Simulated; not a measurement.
Crystal: IrRu.

```
CELL_PARAMETERS angstrom
2.72491 0.00000 0.00000
-1.36246 2.35984 0.00000
0.00000 0.00000 4.33070
ATOMIC_POSITIONS crystal
Ir 0.00000 0.00000 0.50000
Ru 0.66667 0.33333 0.00000
```

The cell comes from a database or a generator and needn't be the stable form of this composition.

```yaml
Program: an electronic-structure code
Task: relaxation of cell and atoms
Functional: HSE06
Potentials_or_basis: built-in PAW
Cutoff: "420 eV (not typed: the program's choice for these potentials)"
k_mesh: 6 × 6 × 3
Occupations: fermi-dirac, width 0.05 eV
Spin: no spin polarisation
```

At the start: volume 13.92 Å³/atom.

Q: How do energy, volume and symmetry change on relaxing?

A: It ends after 7 steps and the volume is 13.65 Å³/atom (-2.0 %); space group P-6m2 (No. 187, to 0.05 Å).

Step by step:
```tsv
step	energy change (eV)	largest force (eV/Å)	volume (Å³)
1	0.0000	0.0000	27.85
2	-0.0229	0.0000	27.32
3	-0.0265	0.0000	27.11
4	-0.0276	0.0000	27.24
5	-0.0278	0.0000	27.29
6	-0.0278	0.0000	27.29
7	-0.0275	0.0000	27.29
```

Final structure:
```yaml
crystal:
  lattice:
    - [2.73193, 0.00000, 0.00000]
    - [-1.36596, 2.36592, 0.00000]
    - [0.00000, 0.00000, 4.22255]
  atoms:
    - { symbol: Ir, position: [0.00000, 0.00000, 0.50000] }
    - { symbol: Ru, position: [0.66667, 0.33333, 0.00000] }
```

Caveat: the k mesh is coarse (spacing up to 0.48 Å⁻¹), so the values aren't converged, least of all with exact exchange; the plane-wave basis is chosen anew once the cell has moved, so the energies of steps on either side of that aren't comparable; the PAW data sets come from PBE, with cores solved anew for the run's functional, which leaves a small shift of forces and pressure.

Time and hardware: the HSE06 cell relaxation behind this (2 atoms in its input) took 45 s on one NVIDIA H100 GPU, with 2 threads of AMD EPYC 7R13 (Zen 3). The host was shared, so the time is rough. The program was a development build.
